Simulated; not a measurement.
# Yb4BPd2: from a guess to a relaxed structure

The task: take a trial cell of Yb4BPd2 to zero force and stress.

Method: DFT PBE, scalar-relativistic, plane waves, PAW.

## Step 1: The system as given

Symmetry: I4/mmm, No. 139, tetragonal system. Conventional cell: a = 6.593 Å, b = 6.593 Å, c = 5.755 Å, α = 90.00°, β = 90.00°, γ = 90.00°. Around Yb (site symmetry m2m) lie 2 Yb at 2.11 Å and 2 Pd at 2.31 Å. B (site symmetry 4/mmm) has 16 Yb at 3.24 to 3.76 Å and 8 Pd at 3.60 Å in its first shell of neighbours. Pd (site symmetry -4m2) has 4 Yb at 2.31 Å in its first shell of neighbours.

Structure file:

```xyz
7
Lattice="-3.2966 3.2966 2.8776 3.2966 -3.2966 2.8776 3.2966 3.2966 -2.8776" Properties=species:S:1:pos:R:3 pbc="T T T"
Yb    3.2966    1.8053    0.0000
Yb    1.8053    3.2966    0.0000
Yb    1.4913    0.0000    2.8776
Yb    0.0000    1.4913    2.8776
B     0.0000    0.0000    0.0000
Pd    0.0000    3.2966    1.4388
Pd    3.2966    0.0000    1.4388
```

The cell is invented: species swapped into a database cell of BaP4Pd2 (I4/mmm, No. 139), with B on the Ba sites and Yb on the P sites. Lengths come from tabulated atomic sizes and are only a guess.

## Step 2: The guess as it stands, on a coarse mesh

Contents of input.yaml:

```yaml
crystal:
  lattice:
    - [-3.29664383, 3.29664383, 2.87755499]
    - [3.29664383, -3.29664383, 2.87755499]
    - [3.29664383, 3.29664383, -2.87755499]
  atoms:
    - { symbol: Yb, position: [0.27381487, 0.5, 0.77381487] }
    - { symbol: Yb, position: [0.5, 0.27381487, 0.77381487] }
    - { symbol: Yb, position: [0.5, 0.72618513, 0.22618513] }
    - { symbol: Yb, position: [0.72618513, 0.5, 0.22618513] }
    - { symbol: B, position: [0.0, 0.0, 0.0] }
    - { symbol: Pd, position: [0.75, 0.25, 0.5] }
    - { symbol: Pd, position: [0.25, 0.75, 0.5] }
basis:
  ecutwfc: 420
kpoints:
  mp_grid: { grid: [4, 4, 4] }
hamiltonian:
  xc: pbe
scf:
  occupations: { method: gaussian, width: 0.1 }
  lower_state_search: "off"
output:
  forces: true
  stress: true
  eigenvalues: true
```

Launch:

```sh
dft run input.yaml --threads 1 --pin off --max-ram 2560MiB --backend cpu --events-out ev --progress --plain --runs-dir out
```

Log (excerpt; [...] marks lines left out):

```text
[...]
SCF converged after 10 iterations
Free energy (F): -69260.618426 eV
[...]
E sigma→0 (E₀):  -69260.600167 eV
Entropy (-TS):   -0.036517 eV (-5.217 meV/atom)
Fermi energy:    17.662564 eV
[...]
--- Forces (eV/Å), atoms counted from 1 ---
  atom   1  Yb     0.00000000    -4.63848913     0.00000000
  atom   2  Yb    -4.63848913     0.00000000     0.00000000
  atom   3  Yb     4.63848913     0.00000000    -0.00000000
  atom   4  Yb    -0.00000000     4.63848913     0.00000000
  atom   5  B      0.00000000    -0.00000000     0.00000000
  atom   6  Pd     0.00000000     0.00000000     0.00000000
  atom   7  Pd     0.00000000    -0.00000000     0.00000000
[...]
--- Stress (GPa, compression-positive) ---
       77.749886      -0.000000       0.000000
       -0.000000      77.749886       0.000000
        0.000000       0.000000      31.243181
  P = ⅓ Tr σ = 62.2477 GPa (622.477 kbar)
--- Band table (eV; the first three rows and the last of 13) ---
[...]
```

Wall time 23 s (1 thread of Intel Xeon at 2.50GHz (Skylake/Cascade Lake), shared host); peak memory 0.49 GiB.

The probe gives pressure 62.2 GPa, largest force 4.64 eV/Å, gap on this mesh none (metal). A cheap, loose relaxation comes first.

## Step 3: Coarse relaxation

Edit input.yaml of step 2 so:

```diff
@@ -26 +26,6 @@
   eigenvalues: true
+relax:
+  adjacent_minimum: "off"
+  f_tol: 0.04
+  max_steps: 70
+  cell: { stress_tol: 0.4 }
```

Launch:

```sh
dft run input.yaml --threads 1 --pin off --max-ram 2560MiB --backend cpu --events-out ev --progress --plain --runs-dir out
```

Log:

```text
Warning: RAYON_NUM_THREADS=1 ignored (pool sized by the plan → 1); use --threads N
Engine: dft, x86_64-unknown-linux-gnu
Pseudopotentials: kind: paw
Pseudopotential: Yb, paw, valence charge 24, recommended cutoff 420 eV (normal), Yb.paw
Pseudopotential: B, paw, valence charge 3, recommended cutoff 420 eV (normal), B.paw
Pseudopotential: Pd, paw, valence charge 18, recommended cutoff 420 eV (normal), Pd.paw
Functional definition: PBE
  parameter kappa = 0.804
  parameter beta = 0.06672455060314922
  exchange = pbe_x(kappa = kappa, mu = beta*pi^2/3)
  correlation = pbe_c(beta = beta)
Crystal: 7 atoms, lattice volume = 125.091 Å³
Basis set: ecut = 420 eV, 2465 PW (Γ), exchange–correlation on 80×80×80 points (8 copies of the dense FFT grid, shifted against one another)
Bands: 81, of which v1, the nominal top of the filled ones, is band 68 counted from 1 (67 counted from 0)
Symmetry: 16 space group operations
Space group: I4/mmm (ITA 139), of the structure as read, at distance tolerance 5.0e-5 Å
k-points: 13 of 64
Non-local potential: Yb, projectors of the file, l = 0: 3, l = 1: 2, l = 2: 2, l = 3: 3
Non-local potential: B, projectors of the file, l = 0: 2, l = 1: 2, l = 2: 1
Non-local potential: Pd, projectors of the file, l = 0: 2, l = 1: 2, l = 2: 2, l = 3: 1
PAW form: soft (Blöchl's): semilocal exchange-correlation on the pseudo side does not see the compensation charge
PAW one-centre angular grid: Yb, 590 points (default); XC on 64 Gauss nodes
PAW one-centre angular grid: B, 110 points (default); XC on 64 Gauss nodes
PAW one-centre angular grid: Pd, 590 points (default); XC on 64 Gauss nodes
Initial density: superposition of atomic densities (neutral atoms: chi_scale 0, normalization atom), corrected by the library's trained network
Initial wavefunctions: pseudopotential atomic-orbital guess
Functional: x = pbe(κ = 0.804, μ = 0.2195149727645171), c = pbe(β = 0.06672455060314922)
SCF iter   1: F=—  HF=-69260.877027 eV  |F-HF|=—  |Δ(HF+E_count)|=         —  Δρ=2.73e-2  dr2=7.86e-1  ethr=1.77e-3  ⟨swp⟩=9.8  Hψ=6847  notcnv=0  defer=9
preconditioner: auto → Kerker (q_TF=auto, 2.763 Å⁻¹)  [metal: Δε(μ)=0.068 eV  Ē_g=10.072 eV  σ=0.100 eV  W_gap=0.36  n_scr=46 (ndim 8)  ℏωp=35.0 eV  f_vac=0.000  D(μ)=6.64/eV (n_scr^D=70)]
SCF iter   2: F=—  HF=-69260.656920 eV  |F-HF|=—  |Δ(HF+E_count)|=   2.20e-1  Δρ=1.21e-2  dr2=2.14e-1  ethr=5.82e-4  ⟨swp⟩=4.2  Hψ=2243  notcnv=0  defer=82
SCF iter   3: F=—  HF=-69260.620945 eV  |F-HF|=—  |Δ(HF+E_count)|=   3.60e-2  Δρ=4.30e-3  dr2=2.82e-2  ethr=1.58e-4  ⟨swp⟩=3.1  Hψ=1916  notcnv=0  defer=82
SCF iter   4: F=—  HF=-69260.618936 eV  |F-HF|=—  |Δ(HF+E_count)|=   2.01e-3  Δρ=1.37e-3  dr2=4.34e-3  ethr=2.09e-5  ⟨swp⟩=2.6  Hψ=2099  notcnv=0  defer=82
SCF iter   5: F=—  HF=-69260.618478 eV  |F-HF|=—  |Δ(HF+E_count)|=   4.59e-4  Δρ=5.59e-4  dr2=3.08e-4  ethr=3.21e-6  ⟨swp⟩=2.9  Hψ=2047  notcnv=0  defer=82
SCF iter   6: F=—  HF=-69260.618511 eV  |F-HF|=—  |Δ(HF+E_count)|=   3.32e-5  Δρ=2.90e-4  dr2=1.73e-4  ethr=2.28e-7  ⟨swp⟩=3.9  Hψ=2812  notcnv=0  defer=82
SCF iter   7: F=—  HF=-69260.618504 eV  |F-HF|=—  |Δ(HF+E_count)|=   6.88e-6  Δρ=9.36e-5  dr2=1.25e-5  ethr=1.28e-7  ⟨swp⟩=2.2  Hψ=1756  notcnv=0  defer=82
SCF iter   8: F=—  HF=-69260.618426 eV  |F-HF|=—  |Δ(HF+E_count)|=   7.80e-5  Δρ=2.25e-5  dr2=9.15e-7  ethr=9.27e-9  ⟨swp⟩=3.6  Hψ=2459  notcnv=0  defer=82
SCF iter   9: F=—  HF=-69260.618426 eV  |F-HF|=—  |Δ(HF+E_count)|=   1.79e-7  Δρ=1.17e-5  dr2=1.77e-7  ethr=6.78e-10  ⟨swp⟩=3.8  Hψ=2844  notcnv=0  defer=82
SCF iter  10: F=-69260.618426 eV  HF=-69260.618426 eV  |F-HF|=2.47e-8  |Δ(HF+E_count)|=   1.77e-8  Δρ=4.13e-6  dr2=2.06e-8  ethr=7.41e-11  ⟨swp⟩=23.4  Hψ=10875  notcnv=0
SCF 1 converged in 10 iterations: F = -69260.618426 eV  dr2 = 2.06e-8
relax step   1: F+E_penalty+E_count = -69260.61842573 eV  Δ(F+E_penalty+E_count) = +0.000e0 eV  max|allowed force component| = 4.638e0 eV/Å  Δτ_max = 0.0000 Å  P = +62.248 GPa  Ω = 125.091 Å³  (10 SCF iters, dr2 threshold 1.00e-7 eV, accepted)
[... from here on, the SCF cycles and remarks between the steps are left out ...]
relax step   2: F+E_penalty+E_count = -69266.17167156 eV  Δ(F+E_penalty+E_count) = -5.553e0 eV  max|allowed force component| = 9.578e-1 eV/Å  Δτ_max = 0.0386 Å  P = +36.875 GPa  Ω = 140.486 Å³  energy of the carried Pulay correction = -1.922e-2 eV  (10 SCF iters, dr2 threshold 7.00e-7 eV, accepted)
relax step   3: F+E_penalty+E_count = -69269.43377772 eV  Δ(F+E_penalty+E_count) = -3.262e0 eV  max|allowed force component| = 8.451e-1 eV/Å  Δτ_max = 0.0019 Å  P = +22.170 GPa  Ω = 155.032 Å³  energy of the carried Pulay correction = -3.546e-2 eV  (10 SCF iters, dr2 threshold 7.00e-7 eV, accepted)
relax step   4: F+E_penalty+E_count = -69271.66061704 eV  Δ(F+E_penalty+E_count) = -2.227e0 eV  max|allowed force component| = 6.313e-1 eV/Å  Δτ_max = 0.0045 Å  P = +13.169 GPa  Ω = 167.849 Å³  energy of the carried Pulay correction = -4.845e-2 eV  (10 SCF iters, dr2 threshold 7.00e-7 eV, accepted)
relax step   5: F+E_penalty+E_count = -69273.22934946 eV  Δ(F+E_penalty+E_count) = -1.569e0 eV  max|allowed force component| = 4.700e-1 eV/Å  Δτ_max = 0.0066 Å  P = +6.525 GPa  Ω = 178.410 Å³  energy of the carried Pulay correction = -5.835e-2 eV  (11 SCF iters, dr2 threshold 7.00e-7 eV, accepted)
relax step   6: F+E_penalty+E_count = -69274.24713428 eV  Δ(F+E_penalty+E_count) = -1.018e0 eV  max|allowed force component| = 1.747e-1 eV/Å  Δτ_max = 0.0049 Å  P = +0.572 GPa  Ω = 184.360 Å³  energy of the carried Pulay correction = -6.364e-2 eV  (11 SCF iters, dr2 threshold 7.00e-7 eV, accepted)
relax step   7: F+E_penalty+E_count = -69274.57258150 eV  Δ(F+E_penalty+E_count) = -3.254e-1 eV  max|allowed force component| = 1.326e-1 eV/Å  Δτ_max = 0.0042 Å  P = -1.246 GPa  Ω = 181.644 Å³  energy of the carried Pulay correction = -6.125e-2 eV  (11 SCF iters, dr2 threshold 7.00e-7 eV, accepted)
relax step   8: F+E_penalty+E_count = -69274.64492259 eV  Δ(F+E_penalty+E_count) = -7.234e-2 eV  max|allowed force component| = 2.631e-1 eV/Å  Δτ_max = 0.0154 Å  P = -0.339 GPa  Ω = 175.506 Å³  energy of the carried Pulay correction = -5.570e-2 eV  (12 SCF iters, dr2 threshold 7.00e-7 eV, accepted)
relax step   9: F+E_penalty+E_count = -69274.65633492 eV  Δ(F+E_penalty+E_count) = -1.141e-2 eV  max|allowed force component| = 1.121e-1 eV/Å  Δτ_max = 0.0032 Å  P = -0.158 GPa  Ω = 175.962 Å³  energy of the carried Pulay correction = -5.612e-2 eV  (8 SCF iters, dr2 threshold 7.00e-7 eV, accepted)
relax step  10: F+E_penalty+E_count = -69274.65835056 eV  Δ(F+E_penalty+E_count) = -2.016e-3 eV  max|allowed force component| = 4.542e-2 eV/Å  Δτ_max = 0.0076 Å  P = -0.232 GPa  Ω = 175.476 Å³  energy of the carried Pulay correction = -5.567e-2 eV  (10 SCF iters, dr2 threshold 7.00e-7 eV, accepted)
relax step  11: F+E_penalty+E_count = -69274.65887185 eV  Δ(F+E_penalty+E_count) = -5.213e-4 eV  max|allowed force component| = 3.507e-4 eV/Å  Δτ_max = 0.0016 Å  P = +0.005 GPa  Ω = 175.299 Å³  energy of the carried Pulay correction = -5.551e-2 eV  (8 SCF iters, dr2 threshold 1.29e-7 eV, accepted)
relax step  12: F+E_penalty+E_count = -69276.02610577 eV  Δ(F+E_penalty+E_count) = -1.367e0 eV  max|allowed force component| = 3.594e-2 eV/Å  Δτ_max = 0.0000 Å  P = +9.937 GPa  Ω = 175.299 Å³  stress off target by 1.44e1 GPa  SCF on the basis re-selected at this cell (its energy is not comparable with the rows above)  (18 SCF iters)
relax step  13: F+E_penalty+E_count = -69277.04902056 eV  Δ(F+E_penalty+E_count) = -1.023e0 eV  max|allowed force component| = 2.931e-3 eV/Å  Δτ_max = 0.0079 Å  P = +6.954 GPa  Ω = 185.210 Å³  energy of the carried Pulay correction = -4.062e-3 eV  (10 SCF iters, dr2 threshold 7.00e-7 eV, accepted)
relax step  14: F+E_penalty+E_count = -69277.74708930 eV  Δ(F+E_penalty+E_count) = -6.981e-1 eV  max|allowed force component| = 1.078e-1 eV/Å  Δτ_max = 0.0159 Å  P = +4.614 GPa  Ω = 196.298 Å³  energy of the carried Pulay correction = -9.505e-3 eV  (11 SCF iters, dr2 threshold 7.00e-7 eV, accepted)
relax step  15: F+E_penalty+E_count = -69278.15966071 eV  Δ(F+E_penalty+E_count) = -4.126e-1 eV  max|allowed force component| = 6.733e-2 eV/Å  Δτ_max = 0.0097 Å  P = +2.182 GPa  Ω = 208.744 Å³  energy of the carried Pulay correction = -1.682e-2 eV  (12 SCF iters, dr2 threshold 7.00e-7 eV, accepted)
relax step  16: F+E_penalty+E_count = -69278.28220511 eV  Δ(F+E_penalty+E_count) = -1.225e-1 eV  max|allowed force component| = 3.508e-2 eV/Å  Δτ_max = 0.0064 Å  P = +0.082 GPa  Ω = 220.834 Å³  energy of the carried Pulay correction = -2.509e-2 eV  (11 SCF iters, dr2 threshold 7.00e-7 eV, accepted)
relax step  17: F+E_penalty+E_count = -69278.27914519 eV  Δ(F+E_penalty+E_count) = +3.060e-3 eV  max|allowed force component| = 2.983e-2 eV/Å  Δτ_max = 0.0023 Å  P = -0.395 GPa  Ω = 222.760 Å³  energy of the carried Pulay correction = -2.641e-2 eV  (10 SCF iters, dr2 threshold 7.00e-7 eV, rejected (line search))
relax step  18: F+E_penalty+E_count = -69278.28551508 eV  Δ(F+E_penalty+E_count) = -3.310e-3 eV  max|allowed force component| = 4.285e-2 eV/Å  Δτ_max = 0.0045 Å  P = +0.045 GPa  Ω = 220.241 Å³  energy of the carried Pulay correction = -2.468e-2 eV  (10 SCF iters, accepted)
relax step  19: F+E_penalty+E_count = -69278.28573214 eV  Δ(F+E_penalty+E_count) = -2.171e-4 eV  max|allowed force component| = 3.930e-3 eV/Å  Δτ_max = 0.0043 Å  P = +0.011 GPa  Ω = 220.812 Å³  energy of the carried Pulay correction = -2.508e-2 eV  (9 SCF iters, dr2 threshold 1.15e-7 eV, accepted)
relax step  20: F+E_penalty+E_count = -69278.38107724 eV  Δ(F+E_penalty+E_count) = -9.535e-2 eV  max|allowed force component| = 7.451e-3 eV/Å  Δτ_max = 0.0000 Å  P = +0.716 GPa  Ω = 220.812 Å³  stress off target by 1.05e0 GPa  SCF on the basis re-selected at this cell (its energy is not comparable with the rows above)  (11 SCF iters)
relax step  21: F+E_penalty+E_count = -69278.39965266 eV  Δ(F+E_penalty+E_count) = -1.858e-2 eV  max|allowed force component| = 8.452e-4 eV/Å  Δτ_max = 0.0034 Å  P = +0.185 GPa  Ω = 225.510 Å³  energy of the carried Pulay correction = -1.502e-3 eV  (10 SCF iters, dr2 threshold 7.00e-7 eV, accepted)
relax step  22: F+E_penalty+E_count = -69278.40112120 eV  Δ(F+E_penalty+E_count) = -1.469e-3 eV  max|allowed force component| = 1.070e-3 eV/Å  Δτ_max = 0.0000 Å  P = +0.183 GPa  Ω = 225.510 Å³  stress off target by 2.58e-1 GPa  SCF on the basis re-selected at this cell (its energy is not comparable with the rows above)  (7 SCF iters)
basis re-selected at this cell: Δ(F+E_penalty+E_count) = -1.469e-3 eV, ΔP = -0.002 GPa vs the last step (what re-selecting the basis moved, of the pressure what is left beyond the Pulay correction that the steps carried, after the strain that the cell walked since its last selection, with what the two solves' SCF thresholds leave and, on support functions, any second-order correction that the steps lacked; it is no measure of the basis error at this ecutwfc). This SCF's stress stands 2.58e-1 GPa from its target on what of the cell is left free (relax.cell.stress_tol is 4.00e-1 GPa) and its largest allowed force component is 1.07e-3 eV/Å (relax.f_tol is 4.00e-2 eV/Å): within both
SCF converged after 7 iterations
Free energy (F): -69278.401121 eV
Harris-Foulkes:  -69278.401121 eV  (|F-HF|=4.95e-10)
Internal energy: -69278.368572 eV  (E = F + TS)
E sigma→0 (E₀):  -69278.384847 eV
Entropy (-TS):   -0.032549 eV (-4.650 meV/atom)
Fermi energy:    8.843698 eV
--- Per-component energies (eV) ---
  E_band       = -835.000498
  E_kinetic    = 2484.855190
  E_local      = -35376.146537  (includes V_loc(G=0)·N_el)
  E_nonlocal   = 2654.692051
  E_hartree    = 15436.027133
  E_xc         = -1016.844886
  E_vxc        = -1266.808330  (∫ρ·V_xc dr)
  E_paw        = -36999.987463  (= ΣΔE_a)
  E_vpaw       = -203.647436  (= ΣTr[D̂ρ^β])
  E_aug_tail   = 0.000426  (compensation charges beyond the density's cutoff)
  E_ewald      = -16460.964487
  E_smearing   = -0.032549  (= −TS)
  E_closure    = -0.000000  (closes the sum)
  Σ components = -69278.401121   (vs F -69278.401121, Δ=0.00e0)
--- Forces (eV/Å), atoms counted from 1 ---
  atom   1  Yb     0.00000000    -0.00107018     0.00000000
  atom   2  Yb    -0.00107018     0.00000000     0.00000000
  atom   3  Yb     0.00107018     0.00000000    -0.00000000
  atom   4  Yb    -0.00000000     0.00107018     0.00000000
  atom   5  B      0.00000000    -0.00000000    -0.00000000
  atom   6  Pd    -0.00000000    -0.00000000    -0.00000000
  atom   7  Pd     0.00000000     0.00000000     0.00000000
  max |Σ_I F_I| component: 8.67e-18 eV/Å
--- Stress (GPa, compression-positive) ---
        0.257734       0.000000       0.000000
        0.000000       0.257734       0.000000
        0.000000      -0.000000       0.034522
  P = ⅓ Tr σ = 0.1833 GPa (1.833 kbar)
--- Band table (eV; the first three rows and the last of 13) ---
  k-point 0: bands = ["-75.5993", "-75.4713", "-42.7353", "-42.7233", "-42.7233", "-42.7075", "-41.9493", "-41.2861", "-41.2861", "-41.1783", "-41.1783", "-40.9499", "-15.3575", "-15.2943", "-15.2855", "-15.2855", "-15.0692", "-15.0409", "-15.0409", "-15.0206", "-15.0145", "-15.0044", "-15.0044", "-14.9490", "2.8062", "3.2184", "4.1674", "4.1674", "5.4023", "5.4390", "5.5586", "6.3088", "6.5797", "7.1351", "7.1351", "7.2120", "8.0767", "8.0767", "8.3011", "8.3858", "8.4666", "8.5018", "8.5068", "8.5068", "8.5168", "8.5255", "8.5255", "8.5336", "8.5397", "8.5502", "8.5502", "8.5565", "8.5565", "8.5899", "8.5970", "8.5987", "8.5987", "8.6033", "8.6033", "8.6077", "8.6117", "8.6117", "8.6306", "8.6308", "8.6328", "8.6346", "8.6445", "9.0893", "9.6536", "10.0639", "10.0639", "10.3275", "10.4013", "11.2861", "11.3755", "11.3755", "11.5946", "11.5946", "12.3213", "12.3213", "12.4134"]
[... 3 lines left out ...]
--- Relaxed structure (19 steps of the walk, 18 accepted, 3 SCFs on fresh bases) ---
  F+E_penalty+E_count = -69278.40112120 eV   max|allowed force component| = 1.070e-3 eV/Å   (the final SCF, on the basis selected at the relaxed cell)
  cell:  # Å, volume = 225.5101 Å³
    - [-4.886743840507367, 4.886743840507367, 2.360842098096149]
    - [4.886743840507367, -4.886743840507367, 2.360842098096149]
    - [4.886743840507367, 4.886743840507367, -2.360842098096149]
  atoms:
    - { symbol: Yb, position: [0.2636534820885258, 0.49999999999999994, 0.7636534820885257] }
    - { symbol: Yb, position: [0.49999999999999994, 0.2636534820885258, 0.7636534820885257] }
    - { symbol: Yb, position: [0.5, 0.7363465179114741, 0.23634651791147412] }
    - { symbol: Yb, position: [0.7363465179114741, 0.5, 0.23634651791147412] }
    - { symbol: B, position: [-5.872867703787789e-19, 1.1275905991272518e-19, -4.745277104660537e-19] }
    - { symbol: Pd, position: [0.75, 0.25000000000000006, 0.5] }
    - { symbol: Pd, position: [0.25000000000000006, 0.75, 0.5] }
```

Wall time 12 min (1 thread of Intel Xeon at 2.50GHz (Skylake/Cascade Lake), shared host); peak memory 0.65 GiB.

Step by step:

| step | energy from step 1 (eV/cell) | largest force component (eV/Å) | pressure (GPa) | volume (Å³) |
| --- | --- | --- | --- | --- |
| 1 | 0.0000 | 4.6385 | 62.25 | 125.09 |
| 2 | -5.5532 | 0.9578 | 36.87 | 140.49 |
| 3 | -8.8154 | 0.8451 | 22.17 | 155.03 |
| 4 | -11.0422 | 0.6313 | 13.17 | 167.85 |
| 5 | -12.6109 | 0.4700 | 6.53 | 178.41 |
| 6 | -13.6287 | 0.1747 | 0.57 | 184.36 |
| 7 | -13.9542 | 0.1326 | -1.25 | 181.64 |
| 8 | -14.0265 | 0.2631 | -0.34 | 175.51 |
| 9 | -14.0379 | 0.1121 | -0.16 | 175.96 |
| 10 | -14.0399 | 0.0454 | -0.23 | 175.48 |
| 11 | -14.0404 | 0.0004 | 0.00 | 175.30 |
| 12 | -15.4077 | 0.0359 | 9.94 | 175.30 |
| 13 | -16.4306 | 0.0029 | 6.95 | 185.21 |
| 14 | -17.1287 | 0.1078 | 4.61 | 196.30 |
| 15 | -17.5412 | 0.0673 | 2.18 | 208.74 |
| 16 | -17.6638 | 0.0351 | 0.08 | 220.83 |
| 17 | -17.6607 | 0.0298 | -0.40 | 222.76 |
| 18 | -17.6671 | 0.0429 | 0.04 | 220.24 |
| 19 | -17.6673 | 0.0039 | 0.01 | 220.81 |
| 20 | -17.7627 | 0.0075 | 0.72 | 220.81 |
| 21 | -17.7812 | 0.0008 | 0.19 | 225.51 |
| 22 | -17.7827 | 0.0011 | 0.18 | 225.51 |

Step 1 is the start. Steps 12, 20, 22 each repeat the geometry before them on a plane-wave basis chosen anew, so the energy can jump there without any move. Step 17 was tried and not accepted.

Lengths and angles in the start's conventional setting:

|  | before | after | change |
| --- | --- | --- | --- |
| a (Å) | 6.593 | 9.773 | +48.2 % |
| b (Å) | 6.593 | 9.773 | +48.2 % |
| c (Å) | 5.755 | 4.722 | -18.0 % |
| volume (Å³/atom) | 17.87 | 32.22 | +80.3 % |
| shortest distance (Å) | 2.109 | 2.361 | +11.9 % |
| space group (0.01 Å) | I4/mmm | I4/mmm | same |

Forces and stress were held to the start's 16 operations: a distortion of lower symmetry was not tested.

[end of part 1 of 2]
